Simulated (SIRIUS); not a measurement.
## Si under changes of volume

One of the cells (14.961 Å³/atom); the others are scaled copies at fixed shape and fractional positions:

```
Si
1.0
     0.00000    0.00000    2.48269
     2.63790    0.00000    0.00000
     0.00000    4.56897    0.00000
Si
2
Direct
  0.86500 0.02041 0.90928
  0.13500 0.47959 0.59072
```

This isn't the form of Si at room conditions, which is diamond.

- Program: SIRIUS 7.10.0
- Functional: PBE
- Potentials or basis: PseudoDojo 0.4.1 PBE standard (scalar relativistic)
- Cutoff: 490 eV
- Density cutoff: 1959 eV
- k mesh: 11 × 10 × 6
- Occupations: fermi-dirac, width 0.05 eV
- Spin: no spin polarisation

```csv
volume (Å³/atom),energy over the lowest point (meV/atom),pressure (GPa),largest force (eV/Å)
13.788,476.40,57.1,9.671
14.081,?,?,?
14.375,285.89,47.2,8.596
14.961,128.86,38.8,7.636
15.255,61.21,35.1,7.195
15.548,0.00,31.7,6.779
```

What does the run at 14.081 Å³/atom give?

Energy over the lowest point 376.59 meV/atom; pressure 51.9 GPa; largest force 9.118 eV/Å.

Worked out: A Birch-Murnaghan fit of order 3 (a polynomial in V^(-2/3)) to the other rows has no minimum within the range. It gives 376.77 meV/atom at 14.081 Å³/atom, against the run's 376.59, and -dE/dV = 51.9 GPa, against 51.9.

Energies are extrapolated to zero smearing.

Caveats: forces of over 1 eV/Å show positions far from the minimum, so gaps and moduli don't describe the material at rest.

Timing: 6 timed runs behind this (PBE single point; inputs of 2 atoms) took 42 to 51 s of wall time each (median 42 s), on one thread of Arm Neoverse V1. The hosts were shared with other jobs, which can slow a run.
